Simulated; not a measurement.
# C: a line through an energy map, part 2 of 2

Aim: follow the energy of C (P6_3/mmc, No. 194; 4 atoms in the cell) along one coordinate, amplitude of mode 10 (1264 cm⁻¹), with the other held at normal strain along z = 4.67 %.

DFT PBE, scalar-relativistic, plane waves, PAW.

**11. Changed: symmetry.detect false, preconditioner local_kerker**

A COD entry behind a cell of this session may itself be a prediction, so a difference from it is no test against experiment.

File input.yaml:

```yaml
crystal:
  lattice:
    - [2.5116408682, 0.0, 0.0]
    - [-1.2558204341, 2.175144797, 0.0]
    - [0.0, 0.0, 4.3755146699]
  atoms:
    - { symbol: C, position: [0.3333333333, 0.6666666667, 0.0713432399] }
    - { symbol: C, position: [0.6666666667, 0.3333333333, 0.5713432399] }
    - { symbol: C, position: [0.3333333333, 0.6666666667, 0.4286567601] }
    - { symbol: C, position: [0.6666666667, 0.3333333333, 0.9286567601] }
  symmetry: { detect: false }
basis:
  ecutwfc: 520.0
kpoints:
  mp_grid: { grid: [12, 12, 6] }
hamiltonian:
  xc: pbe
  pseudopotentials: { kind: paw, paw: { folder: soft_1 } }
scf:
  occupations: { method: gaussian, width: 0.05 }
  mixing: { preconditioner: local_kerker }
output:
  forces: true
  eigenvalues: true
  stress: true
```

Launch:

```
$ dft run input.yaml --threads 1 --pin off --max-ram 2048MiB --backend cpu --events-out ev --progress --plain --runs-dir out
```

Log:

```text
Warning: RAYON_NUM_THREADS=1 ignored (pool sized by the plan → 1); use --threads N
Engine: dft, aarch64-unknown-linux-gnu
Pseudopotentials: kind: paw
Pseudopotential: C, paw, valence charge 4, recommended cutoff 420 eV (normal), <dir>
Functional definition: PBE
  parameter kappa = 0.804
  parameter beta = 0.06672455060314922
  exchange = pbe_x(kappa = kappa, mu = beta*pi^2/3)
  correlation = pbe_c(beta = beta)
Crystal: 4 atoms, lattice volume = 23.904 Å³
Basis set: ecut = 520 eV, 665 PW (Γ), exchange–correlation on 40×40×72 points (8 copies of the dense FFT grid, shifted against one another)
Bands: 12, of which v1, the nominal top of the filled ones, is band 8 counted from 1 (7 counted from 0)
Symmetry: 1 space group operations
k-points: 436 of 864 (time reversal used)
Non-local potential: C, projectors of the file, l = 0: 2, l = 1: 2, l = 2: 1
PAW form: soft (Blöchl's): semilocal exchange-correlation on the pseudo side does not see the compensation charge
PAW one-centre angular grid: C, 110 points (default); XC on 64 Gauss nodes
Initial density: superposition of atomic densities (chi_scale 0.1, normalization cell)
Initial wavefunctions: pseudopotential atomic-orbital guess
Functional: x = pbe(κ = 0.804, μ = 0.2195149727645171), c = pbe(β = 0.06672455060314922)
SCF iter   1: F=—  HF=-1003.690710 eV  |F-HF|=—  |Δ(HF+E_count)|=         —  Δρ=1.26e-1  dr2=2.71e0  ethr=3.10e-3  ⟨swp⟩=5.3  Hψ=27950  notcnv=0
SCF iter   2: F=—  HF=-1003.046735 eV  |F-HF|=—  |Δ(HF+E_count)|=   6.44e-1  Δρ=7.18e-2  dr2=9.05e-1  ethr=3.10e-3  ⟨swp⟩=2.9  Hψ=13580  notcnv=0
SCF iter   3: F=—  HF=-1002.747563 eV  |F-HF|=—  |Δ(HF+E_count)|=   2.99e-1  Δρ=4.89e-3  dr2=2.69e-3  ethr=3.10e-3  ⟨swp⟩=2.0  Hψ=10464  notcnv=0
SCF iter   4: F=—  HF=-1002.750423 eV  |F-HF|=—  |Δ(HF+E_count)|=   2.86e-3  Δρ=5.85e-4  dr2=2.97e-5  ethr=1.68e-5  ⟨swp⟩=2.5  Hψ=9065  notcnv=0
SCF iter   5: F=—  HF=-1002.750468 eV  |F-HF|=—  |Δ(HF+E_count)|=   4.58e-5  Δρ=7.94e-5  dr2=5.71e-7  ethr=1.86e-7  ⟨swp⟩=2.2  Hψ=8155  notcnv=0
SCF iter   6: F=-1002.750470 eV  HF=-1002.750470 eV  |F-HF|=6.19e-9  |Δ(HF+E_count)|=   1.17e-6  Δρ=6.36e-6  dr2=3.82e-9  ethr=6.25e-10  ⟨swp⟩=6.4  Hψ=26731  notcnv=0
SCF 1 converged in 6 iterations: F = -1002.750470 eV  dr2 = 3.82e-9
SCF converged after 6 iterations
Free energy (F): -1002.750470 eV
Harris-Foulkes:  -1002.750470 eV  (|F-HF|=6.19e-9)
Internal energy: -1002.750470 eV  (E = F + TS)
E sigma→0 (E₀):  -1002.750470 eV
Fermi energy:    14.262097 eV
--- Per-component energies (eV) ---
  E_band       = 60.761606
  E_kinetic    = 352.110110
  E_local      = -227.890818  (includes V_loc(G=0)·N_el)
  E_nonlocal   = 91.046218
  E_hartree    = 54.303848
  E_xc         = -188.873744
  E_vxc        = -233.122705  (∫ρ·V_xc dr)
  E_paw        = -399.203980  (= ΣΔE_a)
  E_vpaw       = -29.989016  (= ΣTr[D̂ρ^β])
  E_aug_tail   = 0.000004  (compensation charges beyond the density's cutoff)
  E_ewald      = -684.242107
  E_smearing   = -0.000000  (= −TS)
  E_closure    = -0.000000  (closes the sum)
  Σ components = -1002.750470   (vs F -1002.750470, Δ=0.00e0)
--- Forces (eV/Å), atoms counted from 1 ---
  atom   1  C     -0.00000001     0.00000057    -2.62561689
  atom   2  C      0.00000001    -0.00000055    -2.62559363
  atom   3  C      0.00000002     0.00000059     2.62561882
  atom   4  C     -0.00000001    -0.00000053     2.62559549
  max |Σ_I F_I| component: 3.80e-6 eV/Å
--- Stress (GPa, compression-positive) ---
       -0.083560       0.000000      -0.000000
        0.000000      -0.083563      -0.000000
       -0.000000      -0.000000     -57.042980
  P = ⅓ Tr σ = -19.0700 GPa (-190.700 kbar)
--- Band table (eV; the first three rows and the last of 436) ---
  k-point 0: bands = ["-8.3767", "-3.4403", "-0.8818", "10.4078", "10.4078", "10.9739", "13.3324", "13.3324", "17.6197", "17.6197", "17.8502", "21.4451"]
  k-point 1: bands = ["-8.2074", "-4.3775", "0.3438", "9.8949", "10.5425", "10.5425", "13.0071", "13.0071", "17.9984", "17.9984", "18.6267", "21.4171"]
  k-point 2: bands = ["-7.7016", "-5.7311", "2.5473", "7.6084", "10.9352", "10.9352", "12.2969", "12.2969", "18.8808", "18.8808", "19.9543", "20.9637"]
  k-point 435: bands = ["-1.8251", "-1.8251", "0.3364", "0.3364", "7.4141", "7.4141", "8.3553", "8.3553", "18.0369", "18.0369", "19.3794", "19.3794"]
```

Run time: 41 s. Hardware: 1 thread of Arm Neoverse N1, shared host; peak memory 0.45 GiB.

```
    run     ending  energy change  pressure (GPa)  gap (eV)  force (eV/Å)  cycles   time
step 10  converged              0           -19.1      1.86          2.63       6  3.7 s
variant  converged   0.0 meV/atom           -19.1      1.86          2.63       6   41 s
```

Energy and cycle count are those of the reference, so the change (use of symmetry and mixing) left the result and the number of cycles as they were. Cost: 41 s against 3.7 s.

**12. The run at (0.048 Å, 4.67 %)**

File input.yaml:

```yaml
crystal:
  lattice:
    - [2.5116408682, 0.0, 0.0]
    - [-1.2558204341, 2.175144797, 0.0]
    - [0.0, 0.0, 4.3755146699]
  atoms:
    - { symbol: C, position: [0.3333333333, 0.6666666667, 0.0742138508] }
    - { symbol: C, position: [0.6666666667, 0.3333333333, 0.5742138508] }
    - { symbol: C, position: [0.3333333333, 0.6666666667, 0.4257861492] }
    - { symbol: C, position: [0.6666666667, 0.3333333333, 0.9257861492] }
basis:
  ecutwfc: 520.0
kpoints:
  mp_grid: { grid: [12, 12, 6] }
hamiltonian:
  xc: pbe
  pseudopotentials: { kind: paw, paw: { folder: soft_1 } }
scf:
  occupations: { method: gaussian, width: 0.05 }
output:
  forces: true
  stress: true
  eigenvalues: true
```

Launch:

```
$ dft run input.yaml --threads 1 --pin off --max-ram 2048MiB --backend cpu --events-out ev --progress --plain --runs-dir out
```

Log, cut to the lines that bear on the results:

```text
Warning: RAYON_NUM_THREADS=1 ignored (pool sized by the plan → 1); use --threads N
[...]
[... 3 set-up lines as earlier in the session ...]
[...]
Crystal: 4 atoms, lattice volume = 23.904 Å³
Basis set: ecut = 520 eV, 665 PW (Γ), exchange–correlation on 40×40×72 points (8 copies of the dense FFT grid, shifted against one another)
Bands: 12, of which v1, the nominal top of the filled ones, is band 8 counted from 1 (7 counted from 0)
[... 2 set-up lines as earlier in the session ...]
k-points: 76 of 864
[...]
SCF iter   1: F=—  HF=-1003.528770 eV  |F-HF|=—  |Δ(HF+E_count)|=         —  Δρ=1.25e-1  dr2=2.69e0  ethr=3.10e-3  ⟨swp⟩=5.2  Hψ=4794  notcnv=0
[...]
SCF iter   6: F=-1002.596082 eV  HF=-1002.596082 eV  |F-HF|=2.19e-11  |Δ(HF+E_count)|=   1.72e-7  Δρ=2.26e-6  dr2=9.77e-10  ethr=4.27e-10  ⟨swp⟩=2.2  Hψ=3318  notcnv=0
[...]
SCF converged after 6 iterations
Free energy (F): -1002.596082 eV
[...]
E sigma→0 (E₀):  -1002.596082 eV
Fermi energy:    14.221944 eV
[...]
--- Forces (eV/Å), atoms counted from 1 ---
  atom   1  C      0.00000000    -0.00000000    -3.52855574
  atom   2  C     -0.00000000     0.00000000    -3.52855574
  atom   3  C      0.00000000    -0.00000000     3.52855574
  atom   4  C     -0.00000000     0.00000000     3.52855574
[...]
--- Stress (GPa, compression-positive) ---
        0.500226       0.000000       0.000000
        0.000000       0.500226       0.000000
        0.000000       0.000000     -57.591130
  P = ⅓ Tr σ = -18.8636 GPa (-188.636 kbar)
--- Band table (eV; the first three rows and the last of 76) ---
  k-point 0: bands = ["-8.3711", "-3.3410", "-1.0769", "10.4722", "10.4722", "10.5838", "13.5669", "13.5669", "17.4438", "17.4438", "18.2828", "21.5095"]
[...]
```

Run time: 3.5 s. Hardware: 1 thread of Arm Neoverse N1, shared host; peak memory 0.28 GiB.

Energy on the map's scale: 0.54 eV.

**13. The run at (0.060 Å, 4.67 %)**

File input.yaml:

```yaml
crystal:
  lattice:
    - [2.5116408682, 0.0, 0.0]
    - [-1.2558204341, 2.175144797, 0.0]
    - [0.0, 0.0, 4.3755146699]
  atoms:
    - { symbol: C, position: [0.3333333333, 0.6666666667, 0.0770844617] }
    - { symbol: C, position: [0.6666666667, 0.3333333333, 0.5770844617] }
    - { symbol: C, position: [0.3333333333, 0.6666666667, 0.4229155383] }
    - { symbol: C, position: [0.6666666667, 0.3333333333, 0.9229155383] }
basis:
  ecutwfc: 520.0
kpoints:
  mp_grid: { grid: [12, 12, 6] }
hamiltonian:
  xc: pbe
  pseudopotentials: { kind: paw, paw: { folder: soft_1 } }
scf:
  occupations: { method: gaussian, width: 0.05 }
output:
  forces: true
  stress: true
  eigenvalues: true
```

Launch:

```
$ dft run input.yaml --threads 1 --pin off --max-ram 2048MiB --backend cpu --events-out ev --progress --plain --runs-dir out
```

Log, cut to the lines that bear on the results:

```text
Warning: RAYON_NUM_THREADS=1 ignored (pool sized by the plan → 1); use --threads N
[...]
[... 3 set-up lines as earlier in the session ...]
[...]
Crystal: 4 atoms, lattice volume = 23.904 Å³
Basis set: ecut = 520 eV, 665 PW (Γ), exchange–correlation on 40×40×72 points (8 copies of the dense FFT grid, shifted against one another)
Bands: 12, of which v1, the nominal top of the filled ones, is band 8 counted from 1 (7 counted from 0)
[... 2 set-up lines as earlier in the session ...]
k-points: 76 of 864
[...]
SCF iter   1: F=—  HF=-1003.322316 eV  |F-HF|=—  |Δ(HF+E_count)|=         —  Δρ=1.25e-1  dr2=2.67e0  ethr=3.10e-3  ⟨swp⟩=5.3  Hψ=4833  notcnv=0
[...]
SCF iter   6: F=-1002.395089 eV  HF=-1002.395089 eV  |F-HF|=1.18e-9  |Δ(HF+E_count)|=   2.05e-7  Δρ=3.31e-6  dr2=1.58e-9  ethr=6.05e-10  ⟨swp⟩=2.7  Hψ=3563  notcnv=0
[...]
SCF converged after 6 iterations
Free energy (F): -1002.395089 eV
[...]
E sigma→0 (E₀):  -1002.395089 eV
Fermi energy:    14.181759 eV
[...]
--- Forces (eV/Å), atoms counted from 1 ---
  atom   1  C     -0.00000000    -0.00000000    -4.48040712
  atom   2  C      0.00000000     0.00000000    -4.48040712
  atom   3  C     -0.00000000    -0.00000000     4.48040712
  atom   4  C      0.00000000     0.00000000     4.48040712
[...]
--- Stress (GPa, compression-positive) ---
        1.332757       0.000000       0.000000
        0.000000       1.332757       0.000000
        0.000000       0.000000     -57.178668
  P = ⅓ Tr σ = -18.1711 GPa (-181.711 kbar)
--- Band table (eV; the first three rows and the last of 76) ---
  k-point 0: bands = ["-8.3694", "-3.2402", "-1.2811", "10.1994", "10.5275", "10.5275", "13.8049", "13.8049", "17.2565", "17.2565", "18.7291", "21.5762"]
[...]
```

It took 3.4 s on 1 thread of Arm Neoverse N1, shared host; peak memory 0.28 GiB.

On the map this point reads 0.74 eV.

**14. What came out**

This closing draws on all 2 parts.

```
amplitude of mode 10 (1264 cm⁻¹), largest displacement in the unstrained cell (Å)  step  energy (eV)  slope (eV per Å)  pressure (GPa)  band gap on the k-mesh (eV)  largest force on an atom (eV/Å)
                                                                           −0.060     3         0.50             −10.5            −8.5                         0.66                             2.51
                                                                           −0.048     4         0.38              −8.8           −10.6                         1.40                             2.10
                                                                           −0.036     –         0.29              −6.8           −12.6                         2.15                             1.62
                                                                           −0.024     5         0.22              −4.5           −14.4                         2.91                             1.06
                                                                           −0.012     6         0.18              −1.9           −16.0                         3.68                             0.45
                                                                            0.000     7         0.18               1.0           −17.2                         3.46                             0.23
                                                                            0.012     8         0.21               4.1           −18.2                         2.93                             0.98
                                                                            0.024     9         0.28               7.4           −18.8                         2.40                             1.77
                                                                            0.036    10         0.39              11.0           −19.1                         1.86                             2.63
                                                                            0.048    12         0.54              14.8           −18.9                         1.31                             3.53
                                                                            0.060    13         0.74              18.8           −18.2                         0.75                             4.48
```

Energies count from the relaxed high-symmetry cell. Rows without a step come from runs not printed here or follow by symmetry. Slopes come from the forces (and the stress, where the cell changes), not from differences of energies.

```
                                                                                   run       outcome
step 11, run with symmetry.detect false, preconditioner local_kerker (against step 10)  0.0 meV/atom
```

The lowest point of the line is at 0.000 Å, 0.18 eV from the zero. Energies and slopes round the minimum, fitted together, put the minimum at −0.0040 Å, with a curvature of about 240 eV per Å². The highest point computed, at 0.060 Å, lies 0.56 eV above the lowest. This is one cut through a surface in two coordinates; the map's lowest point lies off it. With the other coordinates free, the energies away from the reference would be the same or lower.

These are semilocal Kohn-Sham gaps, which aren't the measured quantity. Such gaps usually fall short of the measured ones.
